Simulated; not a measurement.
# TeMoS4: from a guess to a relaxed structure

Aim: relax a trial structure of TeMoS4 and see where it ends.

Program: an electronic-structure code. Level of theory: DFT PBE, scalar-relativistic, plane waves, PAW. These are calculated values, not measurements.

1 further run of the same task is left out (it didn't finish).

## 1. The system as given

It takes space group F-43m (No. 216, cubic). The conventional cell has a = 8.340 Å, b = 8.340 Å, c = 8.340 Å, α = 90.00°, β = 90.00°, γ = 90.00°. Around Te (site symmetry -43m) lie 4 S at 1.59 Å. Mo (site symmetry -43m) has 12 S at 3.50 Å as nearest neighbours. S (site symmetry 3m) is surrounded by 1 Te at 1.59 Å.

Coordinates:

```cif
data_structure
_symmetry_space_group_name_H-M 'P 1'
_symmetry_Int_Tables_number 1
_cell_length_a 5.8971
_cell_length_b 5.8971
_cell_length_c 5.8971
_cell_angle_alpha 60.000
_cell_angle_beta 60.000
_cell_angle_gamma 60.000
_cell_volume 145.01
loop_
_atom_site_label
_atom_site_type_symbol
_atom_site_fract_x
_atom_site_fract_y
_atom_site_fract_z
_atom_site_occupancy
Te1 Te 0.50000 0.50000 0.50000 1
Mo1 Mo 0.00000 0.00000 0.00000 1
S1 S 0.61015 0.61015 0.16955 1
S2 S 0.61015 0.61015 0.61015 1
S3 S 0.16955 0.61015 0.61015 1
S4 S 0.61015 0.16955 0.61015 1
```

The cell is invented: species swapped into a database cell of RbClO4 (F-43m, No. 216), with Mo on the Rb sites, Te on the Cl sites and S on the O sites. The dimensions are guesses.

## 2. A first look at the guess

Contents of input.yaml:

```yaml
crystal:
  lattice:
    - [0.0, 4.16986858, 4.16986858]
    - [4.16986858, 0.0, 4.16986858]
    - [4.16986858, 4.16986858, 0.0]
  atoms:
    - { symbol: Te, position: [0.5, 0.5, 0.5] }
    - { symbol: Mo, position: [0.0, 0.0, 0.0], spin: 1.0 }
    - { symbol: S, position: [0.61015165, 0.61015165, 0.16954505] }
    - { symbol: S, position: [0.61015165, 0.61015165, 0.61015165] }
    - { symbol: S, position: [0.16954505, 0.61015165, 0.61015165] }
    - { symbol: S, position: [0.61015165, 0.16954505, 0.61015165] }
basis:
  ecutwfc: 420
kpoints:
  mp_grid: { grid: [4, 4, 4] }
hamiltonian:
  xc: pbe
scf:
  occupations: { method: gaussian, width: 0.1 }
  lower_state_search: "off"
output:
  forces: true
  stress: true
  eigenvalues: true
  populations: true
magnetization:
  spin_polarized: true
```

Run with:

```sh
$ dft run input.yaml --threads 1 --pin off --max-ram 2560MiB --backend cpu --events-out ev --progress --plain --runs-dir out
```

The program printed, shortened:

```text
Warning: RAYON_NUM_THREADS=1 ignored (pool sized by the plan → 1); use --threads N
[...]
Pseudopotentials: kind: paw
Pseudopotential: Te, paw, valence charge 16, recommended cutoff 420 eV (normal), Te.paw
Pseudopotential: Mo, paw, valence charge 14, recommended cutoff 420 eV (normal), Mo.paw
Pseudopotential: S, paw, valence charge 6, recommended cutoff 420 eV (normal), S.paw
Functional definition: PBE
[...]
Crystal: 6 atoms, lattice volume = 145.010 Å³
Basis set: ecut = 420 eV, 2741 PW (Γ), exchange–correlation on 80×80×80 points (8 copies of the dense FFT grid, shifted against one another)
Bands: 34, of which v1, the nominal top of the filled ones, is band 27 counted from 1 (26 counted from 0)
Symmetry: 24 space group operations
Space group: F-43m (ITA 216), of the structure as read, at distance tolerance 5.3e-5 Å
Magnetic group: BNS 216.74 (UNI 1576), of the structure as read, at distance tolerance 5.3e-5 Å
k-points: 8 of 64 (time reversal used)
[...]
Starting moments: Σ|m| = 1 μB on 1 of 6 sites
[...]
SCF iter   1: F=—  HF=-15483.230567 eV  |F-HF|=—  |Δ(HF+E_count)|=         —  Δρ=6.34e-2 (↑4.81e-2 ↓6.34e-2)  dr2=3.15e1  dr2_m=5.26e-1  M=3.108 μB ∫|m|=3.108 μB  β_m=1.00  ethr=3.10e-3  ⟨swp⟩=8.9  Hψ=3277  notcnv=0
[...]
spin=Collinear: Kerker preconditioning applied to the charge; magnetization (m = ρ↑ − ρ↓) channel mixes plain (no charge-response kernel on spin).
[...]
Magnetization: 4.0000 μB (29.0000 up, 25.0000 down)
Absolute magnetization: 4.8910 μB (∫|ρ↑−ρ↓|, with the PAW one-centre terms)
Spin contamination: 0.3675 ħ² per cell (⟨S²⟩ above its minimum at these occupations)
Per-site moments (μB) at R_I (Å): [(-0.021741036632036928, 0.6563386064360192), (4.007817247577439, 1.444238908337727), (-0.033759236200992825, 0.6563386064360192), (-0.03375923620099294, 0.6563386064360198), (-0.0337592362009928, 0.6563386064360192), (-0.03375923620099281, 0.6563386064360192)]
Free energy (F): -15478.283165 eV
[...]
E sigma→0 (E₀):  -15478.280160 eV
Entropy (-TS):   -0.006009 eV (-1.002 meV/atom)
Fermi energy:    6.603881 eV
[...]
--- Forces (eV/Å), atoms counted from 1 ---
  atom   1  Te     0.00000000     0.00000000     0.00000000
  atom   2  Mo    -0.00000000     0.00000000     0.00000000
  atom   3  S    -39.27076413   -39.27076413    39.27076413
  atom   4  S     39.27076413    39.27076413    39.27076413
  atom   5  S     39.27076413   -39.27076413   -39.27076413
  atom   6  S    -39.27076413    39.27076413   -39.27076413
[...]
--- Stress (GPa, compression-positive) ---
      158.538377       0.000000      -0.000000
       -0.000000     158.538377      -0.000000
       -0.000000      -0.000000     158.538377
  P = ⅓ Tr σ = 158.5384 GPa (1585.384 kbar)
--- Band table (eV; the first three rows and the last of 16) ---
[...]
--- Löwdin populations: 6 sites ---
  site symbol       q [e]    m [muB]
     0     Te     13.6672     0.0008
     1     Mo     13.2440     4.4379
     2      S      6.5272    -0.1173
     3      S      6.5272    -0.1173
     4      S      6.5272    -0.1173
     5      S      6.5272    -0.1173
  spilling = 0.018149 (of n_electrons = 54.000000)
```

Wall time 34 s (1 thread of Intel Xeon at 2.50GHz (Skylake/Cascade Lake), shared host); peak memory 0.43 GiB.

Site by site:

```
atom  moment in the atom's sphere (μB)  Löwdin electrons
 Te1                             -0.02             13.67
 Mo2                              4.01             13.24
  S3                             -0.03              6.53
  S4                             -0.03              6.53
  S5                             -0.03              6.53
  S6                             -0.03              6.53
```

The Löwdin counts miss 0.98 of the 54 electrons, which the atomic orbitals do not span, so they are no charges.

From the probe: pressure 158.5 GPa, largest force 68.02 eV/Å, gap on this mesh none (metal). A cheap, loose relaxation comes first.

## 3. A loose first relaxation

input.yaml, as its differences from that of step 2:

```diff
@@ -28 +28,6 @@
   spin_polarized: true
+relax:
+  adjacent_minimum: "off"
+  f_tol: 0.04
+  max_steps: 70
+  cell: { stress_tol: 0.4 }
```

Run with:

```sh
$ dft run input.yaml --threads 1 --pin off --max-ram 2560MiB --backend cpu --events-out ev --progress --plain --runs-dir out
```

The program printed:

```text
Warning: RAYON_NUM_THREADS=1 ignored (pool sized by the plan → 1); use --threads N
Engine: dft, x86_64-unknown-linux-gnu
[... 5 set-up lines as earlier in the session ...]
  parameter kappa = 0.804
  parameter beta = 0.06672455060314922
  exchange = pbe_x(kappa = kappa, mu = beta*pi^2/3)
  correlation = pbe_c(beta = beta)
Crystal: 6 atoms, lattice volume = 145.010 Å³
Basis set: ecut = 420 eV, 2741 PW (Γ), exchange–correlation on 80×80×80 points (8 copies of the dense FFT grid, shifted against one another)
Bands: 34, of which v1, the nominal top of the filled ones, is band 27 counted from 1 (26 counted from 0)
[... 2 set-up lines as earlier in the session ...]
Magnetic group: BNS 216.74 (UNI 1576), of the structure as read, at distance tolerance 5.3e-5 Å
k-points: 8 of 64 (time reversal used)
Non-local potential: Te, projectors of the file, l = 0: 2, l = 1: 2, l = 2: 2, l = 3: 2
Non-local potential: Mo, projectors of the file, l = 0: 3, l = 1: 2, l = 2: 2, l = 3: 1
Non-local potential: S, projectors of the file, l = 0: 2, l = 1: 2, l = 2: 2
PAW form: soft (Blöchl's): semilocal exchange-correlation on the pseudo side does not see the compensation charge
PAW one-centre angular grid: Te, 590 points (default); XC on 64 Gauss nodes
PAW one-centre angular grid: Mo, 590 points (default); XC on 64 Gauss nodes
PAW one-centre angular grid: S, 110 points (default); XC on 64 Gauss nodes
Initial density: superposition of atomic densities (chi_scale 0.1, normalization cell)
Starting moments: Σ|m| = 1 μB on 1 of 6 sites
Initial wavefunctions: pseudopotential atomic-orbital guess
Functional: x = pbe(κ = 0.804, μ = 0.2195149727645171), c = pbe(β = 0.06672455060314922)
SCF iter   1: F=—  HF=-15483.230567 eV  |F-HF|=—  |Δ(HF+E_count)|=         —  Δρ=6.34e-2 (↑4.81e-2 ↓6.34e-2)  dr2=3.15e1  dr2_m=5.26e-1  M=3.108 μB ∫|m|=3.108 μB  β_m=1.00  ethr=3.10e-3  ⟨swp⟩=8.9  Hψ=3277  notcnv=0
preconditioner: auto → Kerker (q_TF=auto, 2.314 Å⁻¹)  [metal: Δε(μ)=0.007 eV  Ē_g=7.333 eV  σ=0.100 eV  W_gap=0.04  n_scr=26 (ndim 8)  ℏωp=16.3 eV  f_vac=0.081  D(μ)=14.07/eV (n_scr^D=168)]
spin=Collinear: Kerker preconditioning applied to the charge; magnetization (m = ρ↑ − ρ↓) channel mixes plain (no charge-response kernel on spin).
SCF iter   2: F=—  HF=-15480.287219 eV  |F-HF|=—  |Δ(HF+E_count)|=    2.94e0  Δρ=3.97e-2 (↑3.34e-2 ↓3.97e-2)  dr2=1.09e1  dr2_m=3.63e-1  M=4.000 μB ∫|m|=4.005 μB  β_m=1.00  ethr=3.10e-3  ⟨swp⟩=3.5  Hψ=1231  notcnv=0  defer=8
SCF iter   3: F=—  HF=-15478.215818 eV  |F-HF|=—  |Δ(HF+E_count)|=    2.07e0  Δρ=1.48e-2 (↑1.48e-2 ↓1.12e-2)  dr2=7.51e-1  dr2_m=8.63e-2  M=4.000 μB ∫|m|=4.569 μB  β_m=1.00  ethr=3.10e-3  ⟨swp⟩=3.3  Hψ=1079  notcnv=0  defer=13
SCF iter   4: F=—  HF=-15478.182243 eV  |F-HF|=—  |Δ(HF+E_count)|=   3.36e-2  Δρ=7.01e-3 (↑7.01e-3 ↓5.18e-3)  dr2=2.51e-1  dr2_m=7.69e-3  M=4.000 μB ∫|m|=4.808 μB  β_m=1.00  ethr=1.39e-3  ⟨swp⟩=3.0  Hψ=1044  notcnv=0  defer=23
SCF iter   5: F=—  HF=-15478.221268 eV  |F-HF|=—  |Δ(HF+E_count)|=   3.90e-2  Δρ=5.40e-3 (↑5.40e-3 ↓2.16e-3)  dr2=1.74e-1  dr2_m=6.80e-3  M=4.000 μB ∫|m|=4.684 μB  β_m=0.30  ethr=4.64e-4  ⟨swp⟩=2.3  Hψ=1006  notcnv=0  defer=23
Mixer restart at iter 5: flushing history
spin-set hold released at iteration 5 (site moments contracting): the magnetisation degrees of freedom join the quasi-Newton model from the next iteration; the mixer history was flushed
SCF iter   6: F=—  HF=-15478.236905 eV  |F-HF|=—  |Δ(HF+E_count)|=   1.56e-2  Δρ=2.24e-3 (↑2.24e-3 ↓1.74e-3)  dr2=5.42e-2  dr2_m=5.83e-4  M=4.000 μB ∫|m|=4.781 μB  β_m=0.48  ethr=3.21e-4  ⟨swp⟩=1.2  Hψ=590  notcnv=0  defer=23
SCF iter   7: F=—  HF=-15478.266549 eV  |F-HF|=—  |Δ(HF+E_count)|=   2.96e-2  Δρ=1.32e-3 (↑1.32e-3 ↓1.11e-3)  dr2=2.21e-2  dr2_m=3.31e-4  M=4.000 μB ∫|m|=4.860 μB  β_m=0.74  ethr=1.00e-4  ⟨swp⟩=1.9  Hψ=570  notcnv=0  defer=23
SCF iter   8: F=—  HF=-15478.275944 eV  |F-HF|=—  |Δ(HF+E_count)|=   9.39e-3  Δρ=5.21e-4 (↑5.21e-4 ↓4.93e-4)  dr2=6.26e-3  dr2_m=2.28e-5  M=4.000 μB ∫|m|=4.887 μB  β_m=0.87  ethr=4.10e-5  ⟨swp⟩=1.8  Hψ=656  notcnv=0  defer=23
SCF iter   9: F=—  HF=-15478.281135 eV  |F-HF|=—  |Δ(HF+E_count)|=   5.19e-3  Δρ=2.09e-4 (↑2.07e-4 ↓2.09e-4)  dr2=7.05e-4  dr2_m=4.07e-6  M=4.000 μB ∫|m|=4.902 μB  β_m=0.93  ethr=1.16e-5  ⟨swp⟩=2.1  Hψ=741  notcnv=0  defer=23
SCF iter  10: F=—  HF=-15478.282696 eV  |F-HF|=—  |Δ(HF+E_count)|=   1.56e-3  Δρ=1.07e-4 (↑1.01e-4 ↓1.07e-4)  dr2=1.09e-4  dr2_m=1.82e-6  M=4.000 μB ∫|m|=4.897 μB  β_m=0.97  ethr=1.31e-6  ⟨swp⟩=2.3  Hψ=874  notcnv=0  defer=23
SCF iter  11: F=—  HF=-15478.283085 eV  |F-HF|=—  |Δ(HF+E_count)|=   3.89e-4  Δρ=3.49e-5 (↑3.49e-5 ↓3.42e-5)  dr2=9.95e-6  dr2_m=9.80e-8  M=4.000 μB ∫|m|=4.893 μB  β_m=0.93  ethr=2.02e-7  ⟨swp⟩=2.0  Hψ=938  notcnv=0  defer=23
SCF iter  12: F=—  HF=-15478.283160 eV  |F-HF|=—  |Δ(HF+E_count)|=   7.57e-5  Δρ=8.87e-6 (↑8.87e-6 ↓8.64e-6)  dr2=5.42e-7  dr2_m=4.67e-9  M=4.000 μB ∫|m|=4.891 μB  β_m=0.96  ethr=1.84e-8  ⟨swp⟩=2.1  Hψ=962  notcnv=0  defer=23
iter 13 did not close the SCF: its close was put off until two iterations running show no level that it waits for move by more than its bar (scf_convergence_deferred on its scf_iter line)
SCF iter  13: F=-15478.283165 eV  HF=-15478.283165 eV  |F-HF|=2.96e-7  |Δ(HF+E_count)|=   4.29e-6  Δρ=3.62e-6 (↑3.62e-6 ↓2.87e-6)  dr2=8.80e-8  dr2_m=1.59e-9  M=4.000 μB ∫|m|=4.892 μB  β_m=0.98  ethr=1.85e-10  ⟨swp⟩=9.8  Hψ=3135  notcnv=0
iter 14 did not close the SCF: its close was put off until two iterations running show no level that it waits for move by more than its bar (scf_convergence_deferred on its scf_iter line)
SCF iter  14: F=-15478.283165 eV  HF=-15478.283165 eV  |F-HF|=5.98e-9  |Δ(HF+E_count)|=   3.64e-7  Δρ=8.41e-7 (↑8.41e-7 ↓8.40e-7)  dr2=6.80e-9  dr2_m=4.71e-11  M=4.000 μB ∫|m|=4.891 μB  β_m=0.99  ethr=1.63e-10  ⟨swp⟩=3.0  Hψ=1954  notcnv=0
SCF iter  15: F=-15478.283165 eV  HF=-15478.283165 eV  |F-HF|=9.77e-10  |Δ(HF+E_count)|=   7.55e-9  Δρ=2.98e-7 (↑2.98e-7 ↓2.90e-7)  dr2=8.00e-10  dr2_m=8.06e-12  M=4.000 μB ∫|m|=4.892 μB  ethr=1.26e-11  ⟨swp⟩=2.2  Hψ=1560  notcnv=0
SCF 1 converged in 15 iterations: F = -15478.283165 eV  dr2 = 8.00e-10
relax step   1: F+E_penalty+E_count = -15478.28316499 eV  Δ(F+E_penalty+E_count) = +0.000e0 eV  max|allowed force component| = 3.927e1 eV/Å  Δτ_max = 0.0000 Å  P = +158.538 GPa  Ω = 145.010 Å³  (15 SCF iters, dr2 threshold 1.00e-7 eV, accepted)
[... from here on, the SCF cycles and remarks between the steps are left out ...]
relax step   2: F+E_penalty+E_count = -15517.80255063 eV  Δ(F+E_penalty+E_count) = -3.952e1 eV  max|allowed force component| = 1.510e1 eV/Å  Δτ_max = 0.1950 Å  P = +70.187 GPa  Ω = 151.548 Å³  energy of the carried Pulay correction = -1.931e-3 eV  (12 SCF iters, dr2 threshold 6.00e-7 eV, accepted)
relax step   3: F+E_penalty+E_count = -15529.74403822 eV  Δ(F+E_penalty+E_count) = -1.194e1 eV  max|allowed force component| = 6.708e0 eV/Å  Δτ_max = 0.0680 Å  P = +30.186 GPa  Ω = 174.429 Å³  energy of the carried Pulay correction = -8.070e-3 eV  (10 SCF iters, dr2 threshold 6.00e-7 eV, accepted)
relax step   4: F+E_penalty+E_count = -15534.44447114 eV  Δ(F+E_penalty+E_count) = -4.700e0 eV  max|allowed force component| = 2.620e0 eV/Å  Δτ_max = 0.0494 Å  P = +10.852 GPa  Ω = 199.663 Å³  energy of the carried Pulay correction = -1.391e-2 eV  (11 SCF iters, dr2 threshold 6.00e-7 eV, accepted)
relax step   5: F+E_penalty+E_count = -15535.67499155 eV  Δ(F+E_penalty+E_count) = -1.231e0 eV  max|allowed force component| = 9.538e-1 eV/Å  Δτ_max = 0.0464 Å  P = +3.714 GPa  Ω = 213.630 Å³  energy of the carried Pulay correction = -1.679e-2 eV  (9 SCF iters, dr2 threshold 6.00e-7 eV, accepted)
relax step   6: F+E_penalty+E_count = -15535.95088618 eV  Δ(F+E_penalty+E_count) = -2.759e-1 eV  max|allowed force component| = 3.562e-2 eV/Å  Δτ_max = 0.0451 Å  P = -0.564 GPa  Ω = 226.713 Å³  energy of the carried Pulay correction = -1.931e-2 eV  (9 SCF iters, dr2 threshold 6.00e-7 eV, accepted)
relax step   7: F+E_penalty+E_count = -15535.96254908 eV  Δ(F+E_penalty+E_count) = -1.166e-2 eV  max|allowed force component| = 2.846e-2 eV/Å  Δτ_max = 0.0091 Å  P = -0.150 GPa  Ω = 222.873 Å³  energy of the carried Pulay correction = -1.859e-2 eV  (7 SCF iters, dr2 threshold 6.00e-7 eV, accepted)
relax step   8: F+E_penalty+E_count = -15536.03440757 eV  Δ(F+E_penalty+E_count) = -7.186e-2 eV  max|allowed force component| = 2.592e-2 eV/Å  Δτ_max = 0.0000 Å  P = +0.395 GPa  Ω = 222.873 Å³  stress off target by 3.95e-1 GPa  SCF on the basis re-selected at this cell (its energy is not comparable with the rows above)  (8 SCF iters)
basis re-selected at this cell: Δ(F+E_penalty+E_count) = -7.186e-2 eV, ΔP = +0.544 GPa vs the last step (what re-selecting the basis moved, of the pressure what is left beyond the Pulay correction that the steps carried, after the strain that the cell walked since its last selection, with what the two solves' SCF thresholds leave and, on support functions, any second-order correction that the steps lacked; it is no measure of the basis error at this ecutwfc). The dense FFT grid was sized anew with the basis: this SCF ran on 48×48×48 points, the steps before it on 40×40×40, so part of this shift can come from that change (see relax.cell in the input reference). This SCF's stress stands 3.95e-1 GPa from its target on what of the cell is left free (relax.cell.stress_tol is 4.00e-1 GPa) and its largest allowed force component is 2.59e-2 eV/Å (relax.f_tol is 4.00e-2 eV/Å): within both
SCF converged after 8 iterations
Magnetization: 4.0141 μB (29.0070 up, 24.9930 down)
Absolute magnetization: 5.6563 μB (∫|ρ↑−ρ↓|, with the PAW one-centre terms)
Spin contamination: 0.7785 ħ² per cell (⟨S²⟩ above its minimum at these occupations)
Per-site moments (μB) at R_I (Å): [(0.006155147980718353, 0.9539986040396428), (4.527539188669579, 1.63210671745663), (-0.1319631525915698, 0.9539986040396428), (-0.1319631525915696, 0.9539986040396428), (-0.13196315259156977, 0.9539986040396428), (-0.13196315259156946, 0.9539986040396428)]
Free energy (F): -15536.034408 eV
Harris-Foulkes:  -15536.034408 eV  (|F-HF|=4.66e-9)
Internal energy: -15535.990269 eV  (E = F + TS)
E sigma→0 (E₀):  -15536.012338 eV
Entropy (-TS):   -0.044138 eV (-7.356 meV/atom)
Fermi energy:    2.699429 eV
--- Per-component energies (eV) ---
  E_band       = -734.259760
  E_kinetic    = 1042.611987
  E_local      = -4762.895526  (includes V_loc(G=0)·N_el)
  E_nonlocal   = -41.793074
  E_hartree    = 2124.540167
  E_xc         = -687.366073
  E_vxc        = -670.610755  (∫ρ·V_xc dr)
  E_paw        = -10270.013678  (= ΣΔE_a)
  E_vpaw       = -550.652707  (= ΣTr[D̂ρ^β])
  E_aug_tail   = -0.000140  (compensation charges beyond the density's cutoff)
  E_ewald      = -2941.073932
  E_smearing   = -0.044138  (= −TS)
  E_closure    = -0.000000  (closes the sum)
  Σ components = -15536.034408   (vs F -15536.034408, Δ=0.00e0)
--- Forces (eV/Å), atoms counted from 1 ---
  atom   1  Te     0.00000000     0.00000000    -0.00000000
  atom   2  Mo     0.00000000     0.00000000     0.00000000
  atom   3  S     -0.02591535    -0.02591535     0.02591535
  atom   4  S      0.02591535     0.02591535     0.02591535
  atom   5  S      0.02591535    -0.02591535    -0.02591535
  atom   6  S     -0.02591535     0.02591535    -0.02591535
  max |Σ_I F_I| component: 6.59e-17 eV/Å
--- Stress (GPa, compression-positive) ---
        0.394805      -0.000000      -0.000000
       -0.000000       0.394805       0.000000
       -0.000000       0.000000       0.394805
  P = ⅓ Tr σ = 0.3948 GPa (3.948 kbar)
--- Band table (eV; the first three rows and the last of 16) ---
  k-point 0 ↑: bands = ["-58.3782", "-35.7339", "-35.7339", "-35.7339", "-35.6967", "-35.6967", "-32.6644", "-32.6644", "-32.6644", "-12.3888", "-9.0790", "-9.0790", "-9.0790", "-7.2522", "-1.9961", "-1.9961", "-1.9961", "0.5600", "0.5600", "1.7326", "1.7326", "1.7326", "2.2259", "2.3692", "2.3692", "2.3692", "2.4193", "2.4193", "2.8469", "2.8469", "2.8469", "2.9450", "5.5151", "5.5151"]
[... 3 lines left out ...]
--- Relaxed structure (7 steps of the walk, 7 accepted, 1 SCFs on fresh bases) ---
  F+E_penalty+E_count = -15536.03440757 eV   max|allowed force component| = 2.592e-2 eV/Å   (the final SCF, on the basis selected at the relaxed cell)
  cell:  # Å, volume = 222.8728 Å³
    - [-4.5013087447895146e-33, 4.812185158551216, 4.812185158551216]
    - [4.812185158551216, 1.5708845215569155e-33, 4.812185158551216]
    - [4.812185158551216, 4.812185158551216, 1.1353992441425248e-32]
  atoms:
    - { symbol: Te, position: [0.5, 0.5, 0.5] }
    - { symbol: Mo, position: [2.132071465518733e-18, -1.9240644932730025e-18, 8.666957176905997e-20] }
    - { symbol: S, position: [0.6387365319121978, 0.6387365319121978, 0.08379040426340667] }
    - { symbol: S, position: [0.6387365319121978, 0.6387365319121978, 0.6387365319121978] }
    - { symbol: S, position: [0.08379040426340667, 0.6387365319121978, 0.6387365319121978] }
    - { symbol: S, position: [0.6387365319121978, 0.08379040426340667, 0.6387365319121978] }
--- Löwdin populations: 6 sites ---
  site symbol       q [e]    m [muB]
     0     Te     14.6104     0.0305
     1     Mo     13.1666     4.8098
     2      S      6.4513    -0.2123
     3      S      6.4513    -0.2123
     4      S      6.4513    -0.2123
     5      S      6.4513    -0.2123
  spilling = 0.007739 (of n_electrons = 54.000000)
```

It took 3.1 min on 1 thread of Intel Xeon at 2.50GHz (Skylake/Cascade Lake), shared host; peak memory 0.52 GiB.

The steps of the relaxation:

```csv
step,E - E(step 1) (eV/cell),largest force component (eV/Å),pressure (GPa),volume (Å³)
1,0.0000,39.2708,158.54,145.01
2,-39.5194,15.0970,70.19,151.55
3,-51.4609,6.7080,30.19,174.43
4,-56.1613,2.6204,10.85,199.66
5,-57.3918,0.9538,3.71,213.63
6,-57.6677,0.0356,-0.56,226.71
7,-57.6794,0.0285,-0.15,222.87
8,-57.7512,0.0259,0.39,222.87
```

Step 1 is the start. Step 8 repeats the geometry before it on a plane-wave basis chosen anew for that cell, so its energy need not be comparable with the rows above.

Lengths and angles in the start's conventional setting:

|  | before | after | change |
| --- | --- | --- | --- |
| a (Å) | 8.340 | 9.624 | +15.4 % |
| b (Å) | 8.340 | 9.624 | +15.4 % |
| c (Å) | 8.340 | 9.624 | +15.4 % |
| volume (Å³/atom) | 24.17 | 37.15 | +53.7 % |
| shortest distance (Å) | 1.591 | 2.313 | +45.4 % |
| space group (0.01 Å) | F-43m | F-43m | same |


Forces and stress were held to the start's 24 operations: a distortion of lower symmetry was not tested.

Site by site:

```
atom  moment in the atom's sphere (μB)  Löwdin electrons
 Te1                              0.01             14.61
 Mo2                              4.53             13.17
  S3                             -0.13              6.45
  S4                             -0.13              6.45
  S5                             -0.13              6.45
  S6                             -0.13              6.45
```

The Löwdin counts miss 0.42 of the 54 electrons, which the atomic orbitals do not span, so they are no charges.

(Continued in part 2 of 2.)
